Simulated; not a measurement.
**Sb: single points about a listed cell**

Aim: see how energy, forces, stress and gap of Sb answer to swapped elements, distortions that keep the symmetry. Nothing is relaxed unless a step says so.

Method: DFT PBE, scalar-relativistic, plane waves, PAW.

## (1) The structure to begin with

It takes space group Fm-3m (No. 225, cubic). Conventional cell: a = 4.742 Å, b = 4.742 Å, c = 4.742 Å, α = 90.00°, β = 90.00°, γ = 90.00°. Sb (site symmetry m-3m) is surrounded by 12 Sb at 3.35 Å.

As a file:

```
Sb
1.0
     0.00000    2.37124    2.37124
     2.37124    0.00000    2.37124
     2.37124    2.37124    0.00000
Sb
1
Direct
  0.00000 0.00000 0.00000
```

The structure comes from the Materials Project (structure only).

## (2) Substitution of an element, cell strained: Sb → Bi, first probe

Against the listed cell: Bi takes all sites of Sb, and lengths are scaled by 1.039 as a first guess of the size; strain xx, yy, zz, yz, xz, xy = +2.0, +2.0, +2.0, +0.0, +0.0, +0.0 %.

Contents of input.yaml:

```yaml
crystal:
  lattice:
    - [0.0, 2.5115214761, 2.5115214761]
    - [2.5115214761, 0.0, 2.5115214761]
    - [2.5115214761, 2.5115214761, 0.0]
  atoms:
    - { symbol: Bi, position: [0.0, 0.0, 0.0] }
basis:
  ecutwfc: 420
kpoints:
  mp_grid: { grid: [6, 6, 6] }
hamiltonian:
  xc: pbe
scf:
  occupations: { method: gaussian, width: 0.1 }
output:
  forces: true
  stress: true
  eigenvalues: true
```

On the command line:

```sh
$ dft run input.yaml --threads 1 --pin off --max-ram 1331MiB --backend cpu --events-out ev --progress --plain --runs-dir out
```

The log of the run:

```text
Warning: RAYON_NUM_THREADS=1 ignored (pool sized by the plan → 1); use --threads N
Engine: dft, x86_64-unknown-linux-gnu
Pseudopotentials: kind: paw
Pseudopotential: Bi, paw, valence charge 15, recommended cutoff 420 eV (normal), Bi.paw
Functional definition: PBE
  parameter kappa = 0.804
  parameter beta = 0.06672455060314922
  exchange = pbe_x(kappa = kappa, mu = beta*pi^2/3)
  correlation = pbe_c(beta = beta)
Crystal: 1 atoms, lattice volume = 31.684 Å³
Basis set: ecut = 420 eV, 609 PW (Γ), exchange–correlation on 48×48×48 points (8 copies of the dense FFT grid, shifted against one another)
Bands: 12, of which v1, the nominal top of the filled ones, is band 8 counted from 1 (7 counted from 0)
Symmetry: 48 space group operations
Space group: Fm-3m (ITA 225), of the structure as read, at distance tolerance 3.2e-5 Å
k-points: 16 of 216
Non-local potential: Bi, projectors of the file, l = 0: 2, l = 1: 2, l = 2: 2, l = 3: 2
PAW form: soft (Blöchl's): semilocal exchange-correlation on the pseudo side does not see the compensation charge
PAW one-centre angular grid: Bi, 590 points (default); XC on 64 Gauss nodes
Initial density: superposition of atomic densities (neutral atoms: chi_scale 0, normalization atom), corrected by the library's trained network
Initial wavefunctions: pseudopotential atomic-orbital guess
Functional: x = pbe(κ = 0.804, μ = 0.2195149727645171), c = pbe(β = 0.06672455060314922)
SCF iter   1: F=—  HF=-12396.415180 eV  |F-HF|=—  |Δ(HF+E_count)|=         —  Δρ=1.01e-3  dr2=2.16e-4  ethr=1.77e-3  ⟨swp⟩=5.1  Hψ=1100  notcnv=0
preconditioner: auto → none  [insulator: Δε(μ)=0.124 eV  Ē_g=24.174 eV  σ=0.100 eV  W_gap=0.54  n_scr=8 (ndim 8)  ℏωp=25.5 eV  f_vac=0.000  D(μ)=1.37/eV (n_scr^D=14)  ε∞_Penn≈2.1]
SCF iter   2: F=—  HF=-12396.414669 eV  |F-HF|=—  |Δ(HF+E_count)|=   5.11e-4  Δρ=4.75e-4  dr2=4.60e-5  ethr=1.44e-6  ⟨swp⟩=2.2  Hψ=441  notcnv=0
SCF iter   3: F=—  HF=-12396.414684 eV  |F-HF|=—  |Δ(HF+E_count)|=   1.49e-5  Δρ=2.44e-4  dr2=1.02e-5  ethr=3.07e-7  ⟨swp⟩=2.9  Hψ=310  notcnv=0
SCF iter   4: F=—  HF=-12396.414699 eV  |F-HF|=—  |Δ(HF+E_count)|=   1.54e-5  Δρ=4.30e-5  dr2=4.96e-7  ethr=6.82e-8  ⟨swp⟩=2.2  Hψ=237  notcnv=0
iter 5 did not close the SCF: its close was put off for the readings that it lacked (scf_convergence_deferred on its scf_iter line)
SCF iter   5: F=-12396.414699 eV  HF=-12396.414699 eV  |F-HF|=4.01e-8  |Δ(HF+E_count)|=   2.51e-7  Δρ=1.16e-5  dr2=3.56e-8  ethr=3.31e-9  ⟨swp⟩=2.0  Hψ=278  notcnv=0
SCF iter   6: F=-12396.414699 eV  HF=-12396.414699 eV  |F-HF|=1.82e-12  |Δ(HF+E_count)|=   1.96e-8  Δρ=4.71e-7  dr2=3.97e-11  ethr=2.37e-10  ⟨swp⟩=4.7  Hψ=845  notcnv=0
SCF 1 converged in 6 iterations: F = -12396.414699 eV  dr2 = 3.97e-11
SCF converged after 6 iterations
Free energy (F): -12396.414699 eV
Harris-Foulkes:  -12396.414699 eV  (|F-HF|=1.82e-12)
Internal energy: -12396.407870 eV  (E = F + TS)
E sigma→0 (E₀):  -12396.411284 eV
Entropy (-TS):   -0.006829 eV (-6.829 meV/atom)
Fermi energy:    11.791385 eV
--- Per-component energies (eV) ---
  E_band       = -86.235446
  E_kinetic    = 301.657535
  E_local      = -1412.521713  (includes V_loc(G=0)·N_el)
  E_nonlocal   = 559.996275
  E_hartree    = 447.394323
  E_xc         = -151.347437
  E_vxc        = -144.285176  (∫ρ·V_xc dr)
  E_paw        = -10662.942152  (= ΣΔE_a)
  E_vpaw       = -285.870777  (= ΣTr[D̂ρ^β])
  E_aug_tail   = -0.000426  (compensation charges beyond the density's cutoff)
  E_ewald      = -1478.644274
  E_smearing   = -0.006829  (= −TS)
  E_closure    = 0.000000  (closes the sum)
  Σ components = -12396.414699   (vs F -12396.414699, Δ=0.00e0)
--- Forces (eV/Å), atoms counted from 1 ---
  atom   1  Bi    -0.00000000     0.00000000    -0.00000000
  max |Σ_I F_I| component: 2.96e-31 eV/Å
--- Stress (GPa, compression-positive) ---
       -0.093706      -0.000000       0.000000
       -0.000000      -0.093706       0.000000
        0.000000      -0.000000      -0.093706
  P = ⅓ Tr σ = -0.0937 GPa (-0.937 kbar)
--- Band table (eV; the first three rows and the last of 16) ---
  k-point 0: bands = ["-11.5548", "-11.5548", "-11.5548", "-11.4892", "-11.4892", "-1.9307", "16.3702", "16.3702", "16.3702", "20.1992", "20.6060", "22.2482"]
  k-point 1: bands = ["-11.5518", "-11.5402", "-11.5402", "-11.4850", "-11.4850", "-1.4668", "12.7325", "15.8946", "15.8946", "19.3690", "22.5677", "22.8458"]
  k-point 2: bands = ["-11.5478", "-11.5412", "-11.5412", "-11.4457", "-11.4457", "-0.2002", "8.4500", "15.1461", "15.1461", "18.8026", "20.9977", "21.6967"]
  k-point 15: bands = ["-11.5712", "-11.5476", "-11.4594", "-11.4496", "-11.4014", "1.9550", "7.9130", "9.9987", "10.7104", "18.6187", "19.7035", "24.7658"]
```

Wall time 1.4 s (1 thread of an x86-64 CPU, shared host); peak memory 0.28 GiB.

## (3) Substitution of an element, cell strained: Sb → Bi

input.yaml, as its differences from that of step 2:

```diff
@@ -10,3 +10,3 @@
 kpoints:
-  mp_grid: { grid: [6, 6, 6] }
+  mp_grid: { grid: [14, 14, 14] }
 hamiltonian:
@@ -19 +19,2 @@
   eigenvalues: true
+  populations: true
```

On the command line:

```sh
$ dft run input.yaml --threads 1 --pin off --max-ram 1331MiB --backend cpu --events-out ev --progress --plain --runs-dir out
```

The log of the run:

```text
Warning: RAYON_NUM_THREADS=1 ignored (pool sized by the plan → 1); use --threads N
Engine: dft, x86_64-unknown-linux-gnu
Pseudopotentials: kind: paw
Pseudopotential: Bi, paw, valence charge 15, recommended cutoff 420 eV (normal), Bi.paw
Functional definition: PBE
  parameter kappa = 0.804
  parameter beta = 0.06672455060314922
  exchange = pbe_x(kappa = kappa, mu = beta*pi^2/3)
  correlation = pbe_c(beta = beta)
Crystal: 1 atoms, lattice volume = 31.684 Å³
Basis set: ecut = 420 eV, 609 PW (Γ), exchange–correlation on 48×48×48 points (8 copies of the dense FFT grid, shifted against one another)
Bands: 12, of which v1, the nominal top of the filled ones, is band 8 counted from 1 (7 counted from 0)
Symmetry: 48 space group operations
Space group: Fm-3m (ITA 225), of the structure as read, at distance tolerance 3.2e-5 Å
k-points: 104 of 2744
Non-local potential: Bi, projectors of the file, l = 0: 2, l = 1: 2, l = 2: 2, l = 3: 2
PAW form: soft (Blöchl's): semilocal exchange-correlation on the pseudo side does not see the compensation charge
PAW one-centre angular grid: Bi, 590 points (default); XC on 64 Gauss nodes
Initial density: superposition of atomic densities (neutral atoms: chi_scale 0, normalization atom), corrected by the library's trained network
Initial wavefunctions: pseudopotential atomic-orbital guess
Functional: x = pbe(κ = 0.804, μ = 0.2195149727645171), c = pbe(β = 0.06672455060314922)
SCF iter   1: F=—  HF=-12396.363056 eV  |F-HF|=—  |Δ(HF+E_count)|=         —  Δρ=1.00e-3  dr2=2.35e-4  ethr=1.77e-3  ⟨swp⟩=5.1  Hψ=7101  notcnv=0
preconditioner: auto → none  [metal: Δε(μ)=0.081 eV  Ē_g=24.137 eV  σ=0.100 eV  W_gap=0.39  n_scr=8 (ndim 8)  ℏωp=25.5 eV  f_vac=0.000  D(μ)=0.79/eV (n_scr^D=0)  sad-step TF]
SCF iter   2: F=—  HF=-12396.362584 eV  |F-HF|=—  |Δ(HF+E_count)|=   4.72e-4  Δρ=5.00e-4  dr2=4.44e-5  ethr=1.57e-6  ⟨swp⟩=2.4  Hψ=2898  notcnv=0
SCF iter   3: F=—  HF=-12396.362623 eV  |F-HF|=—  |Δ(HF+E_count)|=   3.90e-5  Δρ=2.01e-4  dr2=8.16e-6  ethr=2.96e-7  ⟨swp⟩=1.9  Hψ=1334  notcnv=0
iter 4 did not close the SCF: its close was put off for the readings that it lacked (scf_convergence_deferred on its scf_iter line)
SCF iter   4: F=-12396.362633 eV  HF=-12396.362633 eV  |F-HF|=4.11e-8  |Δ(HF+E_count)|=   9.87e-6  Δρ=2.02e-5  dr2=6.39e-8  ethr=5.44e-8  ⟨swp⟩=2.2  Hψ=1466  notcnv=0
iter 5 did not close the SCF: its close was put off for the readings that it lacked (scf_convergence_deferred on its scf_iter line)
SCF iter   5: F=-12396.362633 eV  HF=-12396.362633 eV  |F-HF|=8.09e-10  |Δ(HF+E_count)|=   1.93e-8  Δρ=2.36e-6  dr2=9.48e-10  ethr=4.26e-10  ⟨swp⟩=2.1  Hψ=1947  notcnv=0
SCF iter   6: F=-12396.362633 eV  HF=-12396.362633 eV  |F-HF|=2.91e-11  |Δ(HF+E_count)|=  4.91e-10  Δρ=2.99e-7  dr2=1.82e-11  ethr=6.32e-12  ⟨swp⟩=4.1  Hψ=5271  notcnv=0
the search or the solves at the SCF's close seem to have found levels that the self-consistency loop had missed (the run counts 1). By its estimate they hold under 1e-12 electrons; where the run keeps them, the occupations were computed again with them
SCF 1 converged in 6 iterations: F = -12396.362633 eV  dr2 = 1.82e-11
SCF converged after 6 iterations
Free energy (F): -12396.362633 eV
Harris-Foulkes:  -12396.362633 eV  (|F-HF|=2.91e-11)
Internal energy: -12396.358707 eV  (E = F + TS)
E sigma→0 (E₀):  -12396.360670 eV
Entropy (-TS):   -0.003925 eV (-3.925 meV/atom)
Fermi energy:    11.586498 eV
--- Per-component energies (eV) ---
  E_band       = -86.103813
  E_kinetic    = 301.754415
  E_local      = -1412.625317  (includes V_loc(G=0)·N_el)
  E_nonlocal   = 559.979699
  E_hartree    = 447.469499
  E_xc         = -151.380264
  E_vxc        = -144.324770  (∫ρ·V_xc dr)
  E_paw        = -10662.912039  (= ΣΔE_a)
  E_vpaw       = -285.826249  (= ΣTr[D̂ρ^β])
  E_aug_tail   = -0.000426  (compensation charges beyond the density's cutoff)
  E_ewald      = -1478.644274
  E_smearing   = -0.003925  (= −TS)
  E_closure    = 0.000000  (closes the sum)
  Σ components = -12396.362633   (vs F -12396.362633, Δ=0.00e0)
--- Forces (eV/Å), atoms counted from 1 ---
  atom   1  Bi    -0.00000000     0.00000000    -0.00000000
  max |Σ_I F_I| component: 2.47e-31 eV/Å
--- Stress (GPa, compression-positive) ---
        0.310508      -0.000000      -0.000000
       -0.000000       0.310508      -0.000000
        0.000000      -0.000000       0.310508
  P = ⅓ Tr σ = 0.3105 GPa (3.105 kbar)
--- Band table (eV; the first three rows and the last of 104) ---
  k-point 0: bands = ["-11.5477", "-11.5477", "-11.5477", "-11.4820", "-11.4820", "-1.9284", "16.3725", "16.3725", "16.3725", "20.2008", "20.6070", "22.2496"]
  k-point 1: bands = ["-11.5471", "-11.5440", "-11.5440", "-11.4820", "-11.4820", "-1.8422", "15.3378", "16.2698", "16.2698", "20.1012", "20.9222", "22.4332"]
  k-point 2: bands = ["-11.5454", "-11.5356", "-11.5356", "-11.4799", "-11.4799", "-1.5861", "13.4092", "16.0055", "16.0055", "19.5240", "22.1385", "22.8173"]
  k-point 103: bands = ["-11.5336", "-11.5311", "-11.4838", "-11.4509", "-11.3942", "1.9730", "8.3972", "9.3040", "10.4916", "19.9115", "21.0782", "23.2102"]
--- Löwdin populations: 1 site ---
  site symbol       q [e]
     0     Bi     14.9509
  spilling = 0.003274 (of n_electrons = 15.000000)
```

It took 5.6 s on 1 thread of an x86-64 CPU, shared host; peak memory 0.34 GiB.

By site:

```csv
atom,Löwdin electrons
Bi1,14.95
```

## (4) Substitution of an element, cell strained: Sb → P, first probe

What differs from the listed cell: P takes all sites of Sb, and lengths are scaled by 0.862 as a first guess of the size; strain xx, yy, zz, yz, xz, xy = -1.7, -1.7, -1.7, +0.0, +0.0, +0.0 %.

Contents of input.yaml:

```yaml
crystal:
  lattice:
    - [0.0, 2.009247137, 2.009247137]
    - [2.009247137, 0.0, 2.009247137]
    - [2.009247137, 2.009247137, 0.0]
  atoms:
    - { symbol: P, position: [0.0, 0.0, 0.0] }
basis:
  ecutwfc: 420
kpoints:
  mp_grid: { grid: [8, 8, 8] }
hamiltonian:
  xc: pbe
scf:
  occupations: { method: gaussian, width: 0.1 }
output:
  forces: true
  stress: true
  eigenvalues: true
```

On the command line:

```sh
$ dft run input.yaml --threads 1 --pin off --max-ram 1331MiB --backend cpu --events-out ev --progress --plain --runs-dir out
```

The log of the run:

```text
Warning: RAYON_NUM_THREADS=1 ignored (pool sized by the plan → 1); use --threads N
Engine: dft, x86_64-unknown-linux-gnu
Pseudopotentials: kind: paw
Pseudopotential: P, paw, valence charge 5, recommended cutoff 420 eV (normal), P.paw
Functional definition: PBE
  parameter kappa = 0.804
  parameter beta = 0.06672455060314922
  exchange = pbe_x(kappa = kappa, mu = beta*pi^2/3)
  correlation = pbe_c(beta = beta)
Crystal: 1 atoms, lattice volume = 16.223 Å³
Basis set: ecut = 420 eV, 331 PW (Γ), exchange–correlation on 40×40×40 points (8 copies of the dense FFT grid, shifted against one another)
Bands: 7, of which v1, the nominal top of the filled ones, is band 3 counted from 1 (2 counted from 0)
Symmetry: 48 space group operations
Space group: Fm-3m (ITA 225), of the structure as read, at distance tolerance 2.5e-5 Å
k-points: 29 of 512
Non-local potential: P, projectors of the file, l = 0: 2, l = 1: 2, l = 2: 2
PAW form: soft (Blöchl's): semilocal exchange-correlation on the pseudo side does not see the compensation charge
PAW one-centre angular grid: P, 110 points (default); XC on 64 Gauss nodes
Initial density: superposition of atomic densities (neutral atoms: chi_scale 0, normalization atom), corrected by the library's trained network
Initial wavefunctions: pseudopotential atomic-orbital guess
Functional: x = pbe(κ = 0.804, μ = 0.2195149727645171), c = pbe(β = 0.06672455060314922)
SCF iter   1: F=—  HF=-754.753846 eV  |F-HF|=—  |Δ(HF+E_count)|=         —  Δρ=1.40e-3  dr2=1.31e-4  ethr=1.77e-3  ⟨swp⟩=6.3  Hψ=1921  notcnv=0
preconditioner: auto → none  [insulator: Δε(μ)=0.417 eV  Ē_g=14.364 eV  σ=0.100 eV  W_gap=0.56  n_scr=0 (ndim 8)  ℏωp=20.6 eV  f_vac=0.000  D(μ)=2.12/eV (n_scr^D=26)  ε∞_Penn≈3.1]
SCF iter   2: F=—  HF=-754.754319 eV  |F-HF|=—  |Δ(HF+E_count)|=   4.73e-4  Δρ=6.32e-4  dr2=1.89e-5  ethr=2.61e-6  ⟨swp⟩=2.4  Hψ=507  notcnv=0  defer=1
SCF iter   3: F=—  HF=-754.754377 eV  |F-HF|=—  |Δ(HF+E_count)|=   5.80e-5  Δρ=1.81e-4  dr2=1.60e-6  ethr=3.79e-7  ⟨swp⟩=2.2  Hψ=253  notcnv=0  defer=1
iter 4 did not close the SCF: its close was put off for the readings that it lacked (scf_convergence_deferred on its scf_iter line)
SCF iter   4: F=-754.754382 eV  HF=-754.754382 eV  |F-HF|=1.65e-9  |Δ(HF+E_count)|=   4.84e-6  Δρ=6.23e-6  dr2=3.11e-9  ethr=3.20e-8  ⟨swp⟩=2.1  Hψ=249  notcnv=0  defer=1
iter 5 did not close the SCF: its close was put off for the readings that it lacked (scf_convergence_deferred on its scf_iter line)
SCF iter   5: F=-754.754382 eV  HF=-754.754382 eV  |F-HF|=2.21e-11  |Δ(HF+E_count)|=   2.05e-9  Δρ=3.93e-7  dr2=7.43e-12  ethr=6.22e-11  ⟨swp⟩=2.1  Hψ=254  notcnv=0  defer=1
SCF iter   6: F=-754.754382 eV  HF=-754.754382 eV  |F-HF|=0.00e0  |Δ(HF+E_count)|=  2.39e-11  Δρ=2.15e-8  dr2=4.29e-14  ethr=1.00e-12  ⟨swp⟩=3.6  Hψ=993  notcnv=0
SCF 1 converged in 6 iterations: F = -754.754382 eV  dr2 = 4.29e-14
SCF converged after 6 iterations
Free energy (F): -754.754382 eV
Harris-Foulkes:  -754.754382 eV  (|F-HF|=0.00e0)
Internal energy: -754.743749 eV  (E = F + TS)
E sigma→0 (E₀):  -754.749066 eV
Entropy (-TS):   -0.010633 eV (-10.633 meV/atom)
Fermi energy:    9.290382 eV
--- Per-component energies (eV) ---
  E_band       = 17.295922
  E_kinetic    = 67.154298
  E_local      = -24.733105  (includes V_loc(G=0)·N_el)
  E_nonlocal   = 33.623286
  E_hartree    = 3.927558
  E_xc         = -60.171724
  E_vxc        = -59.170945  (∫ρ·V_xc dr)
  E_paw        = -569.179868  (= ΣΔE_a)
  E_vpaw       = -7.432733  (= ΣTr[D̂ρ^β])
  E_aug_tail   = 0.000003  (compensation charges beyond the density's cutoff)
  E_ewald      = -205.364198
  E_smearing   = -0.010633  (= −TS)
  E_closure    = 0.000000  (closes the sum)
  Σ components = -754.754382   (vs F -754.754382, Δ=0.00e0)
--- Forces (eV/Å), atoms counted from 1 ---
  atom   1  P      0.00000000     0.00000000    -0.00000000
  max |Σ_I F_I| component: 3.49e-32 eV/Å
--- Stress (GPa, compression-positive) ---
       -6.117055       0.000000      -0.000000
        0.000000      -6.117055      -0.000000
        0.000000       0.000000      -6.117055
  P = ⅓ Tr σ = -6.1171 GPa (-61.171 kbar)
--- Band table (eV; the first three rows and the last of 29) ---
  k-point 0: bands = ["-5.7157", "15.3815", "15.3815", "15.3815", "20.5918", "20.5918", "20.5918"]
  k-point 1: bands = ["-5.3170", "12.8955", "14.9583", "14.9583", "20.4415", "21.3186", "21.3186"]
  k-point 2: bands = ["-4.1361", "8.6696", "14.2720", "14.2720", "19.8803", "21.3535", "21.3535"]
  k-point 28: bands = ["2.1532", "5.5921", "5.5921", "7.4601", "20.2377", "22.4586", "22.4586"]
```

Run time: 1.2 s. Hardware: 1 thread of an x86-64 CPU, shared host; peak memory 0.26 GiB.

(Continued in part 2 of 2.)
